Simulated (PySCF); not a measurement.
# 2-Fluorobenzylamine: NMR shifts and electronic excitations in gas and solvents

Aim: compute the NMR shifts and electronic excitations of 2-Fluorobenzylamine (`NCc1ccccc1F`), and see what a dielectric continuum does where one was used.

Programs: PySCF 2.14.0, with density-fitted response routines of our own. Each step states its level of theory. These are calculated values for one molecule, in the gas phase or a continuum, unless marked as measured. Atoms count from 0, in the outputs and in this text.

**Experimental background.**

From G. Saielli, R. Bini, A. Bagno, Computational 19F NMR. 2. Organic compounds, RSC Adv. 2014, ESI (exp. from Berger-Braun-Kalinowski 1994 and Everett 1995): 19F shift of F8 against CFCl3 (phase not stated) -120.5 ppm.

How close the calculation comes is told below.

**1. The starting structure**

17 atoms, charge 0, multiplicity 1; geometry from: GFN2-xTB. The atoms were then displaced at random by about 0.01 Å, so the start is not that level's minimum.

Bonds of the start (Å): N0–C1 1.41, C1–C2 1.50, C2–C3 1.41, C3–C4 1.35, C4–C5 1.37, C5–C6 1.39, C6–C7 1.37, C7–F8 1.36, C7–C2 1.41, N0–H9 1.03, N0–H10 1.02, C1–H11 1.10, C1–H12 1.10, C3–H13 1.12, C4–H14 1.08, C5–H15 1.09, C6–H16 1.06.

**2. Relaxing the molecule at PBE0-D3(BJ)/def2-SVP**

What the job is given:

```
{"job": {"xc": "PBE0", "basis": "def2-SVP", "d3": "d3bj", "grid": 1, "shake": 0.01, "kind": "geom"}, "charge": 0, "multiplicity": 1}
N     -2.743970     0.294000    -0.033070
C     -1.762410    -0.717780     0.044300
C     -0.339990    -0.270820     0.222570
C      0.107530     1.063360     0.261540
C      1.402580     1.404080     0.414680
C      2.369970     0.437500     0.554220
C      2.019610    -0.905440     0.531440
C      0.693960    -1.221890     0.365300
F      0.326320    -2.529370     0.365200
H     -2.774970     0.882530     0.814640
H     -2.601380     0.925620    -0.820860
H     -2.018870    -1.374600     0.883990
H     -1.844380    -1.301610    -0.879410
H     -0.683080     1.844500     0.171570
H      1.679120     2.442820     0.445960
H      3.410530     0.717640     0.686300
H      2.742910    -1.678710     0.631270
```

Command:

```bash
$ OMP_NUM_THREADS=1 python probes_run.py task.json out
```

The driver reads the jobs from task.json and runs them one after another.

Output:

```text
step   0  E = -425.36780065  max force = 0.068532
step   1  E = -425.37316350  max force = 0.012450
step   2  E = -425.37371718  max force = 0.004410
step   3  E = -425.37409086  max force = 0.003485
step   4  E = -425.37425414  max force = 0.002603
step   5  E = -425.37427797  max force = 0.002588
step   6  E = -425.37438298  max force = 0.000747
step   7  E = -425.37437849  max force = 0.001906
step   8  E = -425.37440124  max force = 0.000240
step   9  E = -425.37440538  max force = 0.000249
optimisation converged
```

Run time: 4.2 min. Hardware: 1 thread of Intel Xeon at 2.50GHz, shared host; peak memory 0.69 GiB.

Relaxation path:

```csv
step,energy from step 0 (eV),largest force component (eV/Å)
0,0.0000,3.5241
1,-0.1459,0.6402
2,-0.1610,0.2268
3,-0.1712,0.1792
4,-0.1756,0.1339
5,-0.1763,0.1331
6,-0.1791,0.0384
7,-0.1790,0.0980
8,-0.1796,0.0123
9,-0.1797,0.0128
```

Close pairs (by a distance rule), those that changed most:

```csv
bond,before (Å),after (Å),change (Å)
C3–C4,1.348,1.396,+0.048
C6–H16,1.064,1.092,+0.028
N0–C1,1.412,1.440,+0.028
C3–H13,1.115,1.093,-0.022
C7–F8,1.358,1.338,-0.020
C4–C5,1.375,1.392,+0.018
C4–H14,1.075,1.092,+0.017
C2–C7,1.412,1.397,-0.015
```

The end geometry stands in the next job.

```csv
at the end point,value
"rotational constants (GHz, main isotopes)","2.478, 1.467, 0.931"
dipole moment (D),1.92
```

**3. NMR shieldings: PBE0/pcSseg-1 in chloroform**

What the job is given:

```
{"job": {"kind": "nmr", "xc": "PBE0", "basis": "pcSseg-1", "solvent": "chloroform", "pop": true}, "charge": 0, "multiplicity": 1}
N     -2.766267     0.421301     0.071816
C     -1.799280    -0.641629     0.160364
C     -0.335419    -0.257974     0.255769
C      0.116798     1.060622     0.209440
C      1.474899     1.369691     0.300225
C      2.410933     0.348672     0.442822
C      1.988713    -0.980063     0.493411
C      0.633177    -1.254548     0.397729
F      0.222632    -2.527078     0.442380
H     -2.713151     1.040660     0.877209
H     -2.617363     0.992361    -0.756747
H     -2.045305    -1.276722     1.028603
H     -1.925834    -1.308384    -0.710118
H     -0.618880     1.861392     0.100522
H      1.799608     2.411655     0.259422
H      3.475641     0.581157     0.516220
H      2.692239    -1.807066     0.605512
```

Method: GIAO PBE0/pcSseg-1 NMR shielding, non-relativistic, IEF-PCM chloroform.

Output:

```text
coarse grid: 14712 points
cycle   1  E = -425.5101651618  dE =  1.434e+00  |g| = 5.410e-01  |ddm| = 4.009e+00
cycle   2  E = -425.4818262575  dE =  2.834e-02  |g| = 6.808e-01  |ddm| = 1.115e+00
cycle   3  E = -425.5693123074  dE = -8.749e-02  |g| = 8.865e-02  |ddm| = 6.252e-01
cycle   4  E = -425.5710108422  dE = -1.699e-03  |g| = 3.639e-02  |ddm| = 1.218e-01
cycle   5  E = -425.5713429572  dE = -3.321e-04  |g| = 9.473e-03  |ddm| = 4.193e-02
cycle   6  E = -425.5713626514  dE = -1.969e-05  |g| = 2.929e-03  |ddm| = 1.085e-02
cycle   7  E = -425.5713647276  dE = -2.076e-06  |g| = 5.200e-04  |ddm| = 2.869e-03
final grid: 144032 points
cycle   8  E = -425.6272015242  dE = -4.174e-05  |g| = 8.854e-03  |ddm| = 5.833e-02
cycle   9  E = -425.6271954273  dE =  6.097e-06  |g| = 1.084e-02  |ddm| = 1.799e-02
cycle  10  E = -425.6272197965  dE = -2.437e-05  |g| = 1.276e-03  |ddm| = 1.039e-02
cycle  11  E = -425.6272200715  dE = -2.750e-07  |g| = 1.790e-04  |ddm| = 1.438e-03
cycle  12  E = -425.6272200760  dE = -4.526e-09  |g| = 7.851e-05  |ddm| = 2.325e-04
cycle  13  E = -425.6272200774  dE = -1.411e-09  |g| = 2.767e-05  |ddm| = 9.644e-05
cycle  14  E = -425.6272200776  dE = -1.874e-10  |g| = 6.962e-06  |ddm| = 2.832e-05
converged SCF energy = -425.6272200776

GIAO shielding tensors (ppm)
atom      isotropic    diamagn.    paramagn.     s11        s22        s33       span
  0 N      245.440     317.860     -72.420    208.461    243.846    284.012     75.551
  1 C      142.231     240.134     -97.903    123.127    140.206    163.359     40.231
  2 C       46.265     266.454    -220.189    -24.162      3.402    159.555    183.717
  3 C       54.416     252.684    -198.268    -52.286     35.301    180.233    232.519
  4 C       55.193     253.857    -198.663    -53.768     42.104    177.244    231.012
  5 C       51.202     255.319    -204.117    -54.830     35.360    173.077    227.906
  6 C       64.752     257.642    -192.890    -20.836     48.901    166.190    187.026
  7 C       17.454     248.599    -231.145    -67.368     37.120     82.611    149.978
  8 F      301.837     477.239    -175.402    224.411    281.398    399.701    175.290
  9 H       30.538      31.587      -1.048     24.534     26.648     40.433     15.899
 10 H       30.394      32.236      -1.842     24.382     26.469     40.330     15.948
 11 H       27.255      28.131      -0.876     20.244     29.072     32.448     12.204
 12 H       27.310      28.433      -1.123     20.558     28.922     32.450     11.893
 13 H       23.741      34.160     -10.420     19.492     22.608     29.122      9.630
 14 H       23.771      30.459      -6.688     20.110     24.711     26.493      6.383
 15 H       23.740      29.385      -5.644     20.150     24.935     26.136      5.986
 16 H       24.000      29.489      -5.489     20.295     24.627     27.078      6.784
```

Wall time 71 s (1 thread of Intel Xeon at 2.50GHz, shared host); peak memory 0.99 GiB.

Shifts follow as δ = σ(reference) − σ, with reference shieldings (ppm) from runs at the same level and on the same kind of geometry: 1H TMS 31.25, 13C TMS 185.2, 19F CFCl3 179.6, 15N NH3 267.8. The references are single molecules in the same continuum, so shifts against H2O, NH3, PH3, H3PO4 or CFCl3 are not on the usual liquid scales and can be off by tens of ppm. Atoms listed in one row are averaged.

| atoms | environment | σ (ppm) | δ (ppm) | measured |
| --- | --- | --- | --- | --- |
| C7 | aromatic carbon bearing fluorine | 17.5 | 167.7 | – |
| C2 | substituted aromatic carbon | 46.3 | 138.9 | – |
| C5 | aromatic CH | 51.2 | 134.0 | – |
| C3 | aromatic CH | 54.4 | 130.7 | – |
| C4 | aromatic CH | 55.2 | 130.0 | – |
| C6 | aromatic CH | 64.8 | 120.4 | – |
| C1 | sp3 CH2 bonded to N, on an aromatic ring | 142.2 | 42.9 | – |
| H15 | hydrogen on an aromatic CH | 23.74 | 7.51 | – |
| H13 | hydrogen on an aromatic CH | 23.74 | 7.51 | – |
| H14 | hydrogen on an aromatic CH | 23.77 | 7.48 | – |
| H16 | hydrogen on an aromatic CH | 24.00 | 7.25 | – |
| H11, H12 | hydrogen on an sp3 CH2 bonded to N, on an aromatic ring | 27.28 | 3.96 | – |
| H9, H10 | hydrogen on an amine nitrogen | 30.47 | 0.78 | – |
| N0 | amine nitrogen | 245.4 | 22.4 | – |
| F8 | aryl fluorine | 301.8 | -122.2 | -120.5 |

Sources of the measured values: G. Saielli, R. Bini, A. Bagno, Computational 19F NMR. 2. Organic compounds, RSC Adv. 2014, ESI (exp. from Berger-Braun-Kalinowski 1994 and Everett 1995), against CFCl3.

Charges from the same density, by scheme (e):

```csv
atoms,Mulliken,IAO,Hirshfeld,ESP fit
N0,-0.49,-0.58,-0.24,-1.10
C1,0.09,-0.15,-0.03,0.43
C2,-0.42,-0.05,-0.02,-0.12
C3,-0.04,-0.16,-0.06,-0.20
C4,-0.08,-0.17,-0.06,-0.15
C5,-0.08,-0.15,-0.05,-0.21
C6,-0.15,-0.20,-0.07,-0.24
C7,0.37,0.28,0.08,0.27
F8,-0.29,-0.28,-0.08,-0.23
```

Mayer bond orders: N0–C1 1.06, C1–C2 0.99, C2–C3 1.41, C3–C4 1.43, C4–C5 1.44, C5–C6 1.40, C6–C7 1.47, C7–F8 0.91, C7–C2 1.34.

Ring of atoms C2, C3, C4, C5, C6, C7: NICS(0) -10.2, NICS(1) -11.6, NICS(1)zz -28.1 ppm (means of both faces).

**4. NMR shieldings: PBE0/pcSseg-1 in tetrahydrofuran**

The job, as its differences from that of step 3:

```diff
@@ -1,2 +1,2 @@
-{"job": {"kind": "nmr", "xc": "PBE0", "basis": "pcSseg-1", "solvent": "chloroform", "pop": true}, "charge": 0, "multiplicity": 1}
+{"job": {"kind": "nmr", "xc": "PBE0", "basis": "pcSseg-1", "solvent": "tetrahydrofuran", "pop": false}, "charge": 0, "multiplicity": 1}
 N     -2.766267     0.421301     0.071816
```

With the program's defaults for keys left out, this is: GIAO PBE0/pcSseg-1 NMR shielding, non-relativistic, IEF-PCM tetrahydrofuran.

Output:

```text
coarse grid: 14712 points
cycle   1  E = -425.5116717334  dE =  1.433e+00  |g| = 5.395e-01  |ddm| = 4.009e+00
cycle   2  E = -425.4838684784  dE =  2.780e-02  |g| = 6.777e-01  |ddm| = 1.101e+00
cycle   3  E = -425.5705584844  dE = -8.669e-02  |g| = 8.674e-02  |ddm| = 6.173e-01
cycle   4  E = -425.5721768305  dE = -1.618e-03  |g| = 3.540e-02  |ddm| = 1.167e-01
cycle   5  E = -425.5724896342  dE = -3.128e-04  |g| = 9.223e-03  |ddm| = 4.037e-02
cycle   6  E = -425.5725082850  dE = -1.865e-05  |g| = 2.850e-03  |ddm| = 1.041e-02
cycle   7  E = -425.5725102531  dE = -1.968e-06  |g| = 4.866e-04  |ddm| = 2.748e-03
final grid: 144032 points
cycle   8  E = -425.6283332245  dE = -4.196e-05  |g| = 8.792e-03  |ddm| = 5.830e-02
cycle   9  E = -425.6283275144  dE =  5.710e-06  |g| = 1.071e-02  |ddm| = 1.766e-02
cycle  10  E = -425.6283512690  dE = -2.375e-05  |g| = 1.265e-03  |ddm| = 1.019e-02
cycle  11  E = -425.6283515387  dE = -2.697e-07  |g| = 1.752e-04  |ddm| = 1.415e-03
cycle  12  E = -425.6283515431  dE = -4.356e-09  |g| = 7.577e-05  |ddm| = 2.261e-04
cycle  13  E = -425.6283515444  dE = -1.297e-09  |g| = 2.668e-05  |ddm| = 9.291e-05
cycle  14  E = -425.6283515445  dE = -1.723e-10  |g| = 6.330e-06  |ddm| = 2.715e-05
converged SCF energy = -425.6283515445

GIAO shielding tensors (ppm)
atom      isotropic    diamagn.    paramagn.     s11        s22        s33       span
  0 N      245.839     317.957     -72.118    208.851    244.395    284.271     75.420
  1 C      142.277     240.168     -97.892    123.150    140.224    163.456     40.306
  2 C       46.229     266.431    -220.202    -24.146      3.341    159.492    183.639
  3 C       54.190     252.623    -198.434    -52.435     34.623    180.381    232.816
  4 C       55.092     253.865    -198.773    -53.901     41.744    177.433    231.334
  5 C       51.156     255.314    -204.159    -54.821     35.064    173.224    228.045
  6 C       64.797     257.612    -192.815    -20.729     48.795    166.327    187.056
  7 C       17.510     248.658    -231.148    -67.335     37.371     82.495    149.830
  8 F      302.456     477.303    -174.847    225.390    282.123    399.855    174.465
  9 H       30.483      31.566      -1.083     24.450     26.580     40.419     15.968
 10 H       30.337      32.215      -1.879     24.292     26.401     40.317     16.025
 11 H       27.254      28.140      -0.885     20.239     29.081     32.444     12.205
 12 H       27.307      28.441      -1.134     20.550     28.928     32.443     11.893
 13 H       23.690      34.116     -10.426     19.420     22.576     29.074      9.654
 14 H       23.739      30.451      -6.712     20.075     24.688     26.455      6.380
 15 H       23.712      29.377      -5.666     20.113     24.922     26.100      5.987
 16 H       23.975      29.469      -5.495     20.259     24.611     27.053      6.794
```

It took 74 s on 1 thread of Intel Xeon at 2.50GHz, shared host; peak memory 0.99 GiB.

This run: δ C7 167.8, C2 139.1, C5 134.1, C3 131.1, H13 7.55, H15 7.53 ppm.

**5. Nuclear shieldings: WP04/pcSseg-1 in chloroform**

The job, as its differences from that of step 4:

```diff
@@ -1,2 +1,2 @@
-{"job": {"kind": "nmr", "xc": "PBE0", "basis": "pcSseg-1", "solvent": "tetrahydrofuran", "pop": false}, "charge": 0, "multiplicity": 1}
+{"job": {"kind": "nmr", "xc": "WP04", "basis": "pcSseg-1", "solvent": "chloroform", "pop": false}, "charge": 0, "multiplicity": 1}
 N     -2.766267     0.421301     0.071816
```

Method: GIAO WP04/pcSseg-1 NMR shielding, non-relativistic, IEF-PCM chloroform.

Output:

```text
coarse grid: 14712 points
cycle   1  E = -435.5051681229  dE =  1.259e+00  |g| = 9.241e-01  |ddm| = 4.143e+00
cycle   2  E = -435.3707212965  dE =  1.344e-01  |g| = 1.269e+00  |ddm| = 1.943e+00
cycle   3  E = -435.6606103434  dE = -2.899e-01  |g| = 1.833e-01  |ddm| = 1.227e+00
cycle   4  E = -435.6683315999  dE = -7.721e-03  |g| = 5.358e-02  |ddm| = 2.164e-01
cycle   5  E = -435.6689978597  dE = -6.663e-04  |g| = 2.200e-02  |ddm| = 6.641e-02
cycle   6  E = -435.6691199175  dE = -1.221e-04  |g| = 4.400e-03  |ddm| = 2.246e-02
cycle   7  E = -435.6691240743  dE = -4.157e-06  |g| = 1.619e-03  |ddm| = 4.928e-03
final grid: 144032 points
cycle   8  E = -435.7521033218  dE = -6.807e-05  |g| = 1.161e-02  |ddm| = 7.694e-02
cycle   9  E = -435.7520740012  dE =  2.932e-05  |g| = 1.722e-02  |ddm| = 2.428e-02
cycle  10  E = -435.7521315591  dE = -5.756e-05  |g| = 1.740e-03  |ddm| = 1.541e-02
cycle  11  E = -435.7521321870  dE = -6.278e-07  |g| = 3.691e-04  |ddm| = 1.954e-03
cycle  12  E = -435.7521322100  dE = -2.301e-08  |g| = 2.313e-04  |ddm| = 5.341e-04
cycle  13  E = -435.7521322240  dE = -1.401e-08  |g| = 3.810e-05  |ddm| = 2.147e-04
cycle  14  E = -435.7521322243  dE = -2.572e-10  |g| = 1.774e-05  |ddm| = 4.335e-05
converged SCF energy = -435.7521322243

GIAO shielding tensors (ppm)
atom      isotropic    diamagn.    paramagn.     s11        s22        s33       span
  0 N      227.256     317.602     -90.347    192.447    228.076    261.244     68.796
  1 C      127.583     243.380    -115.797    107.324    125.560    149.865     42.541
  2 C       33.281     266.565    -233.284    -36.527     -9.843    146.214    182.742
  3 C       41.924     254.735    -212.811    -64.936     24.927    165.780    230.716
  4 C       42.702     255.012    -212.311    -66.466     30.556    164.015    230.481
  5 C       39.515     255.676    -216.161    -66.514     24.921    160.138    226.652
  6 C       52.394     258.210    -205.816    -33.146     35.947    154.381    187.527
  7 C        3.873     251.965    -248.092    -78.905     22.693     67.832    146.737
  8 F      304.168     481.365    -177.197    229.662    294.721    388.121    158.458
  9 H       30.619      31.886      -1.267     25.163     27.063     39.630     14.467
 10 H       30.495      32.794      -2.299     25.045     26.891     39.549     14.504
 11 H       27.695      28.544      -0.849     21.179     29.445     32.462     11.283
 12 H       27.750      29.344      -1.594     21.480     29.315     32.455     10.975
 13 H       24.326      35.676     -11.350     20.165     23.026     29.788      9.623
 14 H       24.375      30.994      -6.620     20.885     24.988     27.251      6.367
 15 H       24.355      29.477      -5.122     20.920     25.229     26.916      5.996
 16 H       24.583      29.656      -5.073     20.960     24.993     27.796      6.837
```

Run time: 70 s. Hardware: 1 thread of Intel Xeon at 2.50GHz, shared host; peak memory 0.99 GiB.

This run: δ C7 169.2, C2 139.8, C5 133.6, C3 131.2, H13 7.22, H15 7.19 ppm.

**6. Shielding tensors: wB97X-D/pcSseg-1 in chloroform**

The job, as its differences from that of step 5:

```diff
@@ -1,2 +1,2 @@
-{"job": {"kind": "nmr", "xc": "WP04", "basis": "pcSseg-1", "solvent": "chloroform", "pop": false}, "charge": 0, "multiplicity": 1}
+{"job": {"kind": "nmr", "xc": "wB97X-D", "basis": "pcSseg-1", "solvent": "chloroform", "pop": false}, "charge": 0, "multiplicity": 1}
 N     -2.766267     0.421301     0.071816
```

With the program's defaults for keys left out, this is: GIAO wB97X-D/pcSseg-1 NMR shielding, non-relativistic, IEF-PCM chloroform.

Output:

```text
coarse grid: 14712 points
cycle   1  E = -425.8414629066  dE =  1.770e+00  |g| = 5.509e-01  |ddm| = 3.979e+00
cycle   2  E = -425.8565647942  dE = -1.510e-02  |g| = 5.519e-01  |ddm| = 9.290e-01
cycle   3  E = -425.9057502148  dE = -4.919e-02  |g| = 5.842e-02  |ddm| = 4.351e-01
cycle   4  E = -425.9063962315  dE = -6.460e-04  |g| = 2.562e-02  |ddm| = 7.006e-02
cycle   5  E = -425.9065332324  dE = -1.370e-04  |g| = 7.110e-03  |ddm| = 3.169e-02
cycle   6  E = -425.9065444219  dE = -1.119e-05  |g| = 1.527e-03  |ddm| = 8.875e-03
cycle   7  E = -425.9065452105  dE = -7.886e-07  |g| = 5.596e-04  |ddm| = 2.461e-03
final grid: 144032 points
cycle   8  E = -425.9646699718  dE = -2.236e-04  |g| = 6.928e-03  |ddm| = 7.234e-02
cycle   9  E = -425.9646719741  dE = -2.002e-06  |g| = 6.929e-03  |ddm| = 1.523e-02
cycle  10  E = -425.9646793843  dE = -7.410e-06  |g| = 5.914e-04  |ddm| = 5.377e-03
cycle  11  E = -425.9646794543  dE = -7.004e-08  |g| = 3.647e-04  |ddm| = 1.353e-03
cycle  12  E = -425.9646794807  dE = -2.634e-08  |g| = 6.057e-05  |ddm| = 3.666e-04
cycle  13  E = -425.9646794823  dE = -1.597e-09  |g| = 2.093e-05  |ddm| = 1.363e-04
cycle  14  E = -425.9646794825  dE = -2.399e-10  |g| = 8.813e-06  |ddm| = 5.594e-05
converged SCF energy = -425.9646794825

GIAO shielding tensors (ppm)
atom      isotropic    diamagn.    paramagn.     s11        s22        s33       span
  0 N      245.563     318.452     -72.889    209.575    244.090    283.025     73.450
  1 C      143.023     239.862     -96.839    123.463    141.172    164.432     40.969
  2 C       45.223     266.760    -221.537    -27.300      3.695    159.275    186.575
  3 C       53.094     253.524    -200.431    -55.659     34.892    180.049    235.708
  4 C       54.080     254.331    -200.251    -56.948     41.527    177.661    234.609
  5 C       50.028     255.894    -205.866    -58.244     34.564    173.764    232.008
  6 C       63.532     258.255    -194.723    -23.796     48.082    166.310    190.106
  7 C       16.347     249.397    -233.050    -71.320     37.806     82.554    153.874
  8 F      310.110     477.487    -167.377    235.941    291.946    402.441    166.500
  9 H       30.620      31.749      -1.129     24.628     26.803     40.427     15.799
 10 H       30.480      32.438      -1.958     24.481     26.622     40.336     15.855
 11 H       27.432      28.292      -0.860     20.439     29.229     32.629     12.189
 12 H       27.487      28.629      -1.142     20.754     29.083     32.623     11.868
 13 H       23.825      34.354     -10.529     19.587     22.673     29.216      9.629
 14 H       23.872      30.480      -6.607     20.250     24.770     26.597      6.347
 15 H       23.838      29.323      -5.484     20.315     24.975     26.225      5.910
 16 H       24.074      29.492      -5.418     20.381     24.662     27.180      6.800
```

It took 85 s on 1 thread of Intel Xeon at 2.50GHz, shared host; peak memory 1.1 GiB.

In short: δ C7 168.9, C2 140.1, C5 135.2, C3 132.2, H13 7.54, H15 7.52 ppm.

[end of part 1 of 2]
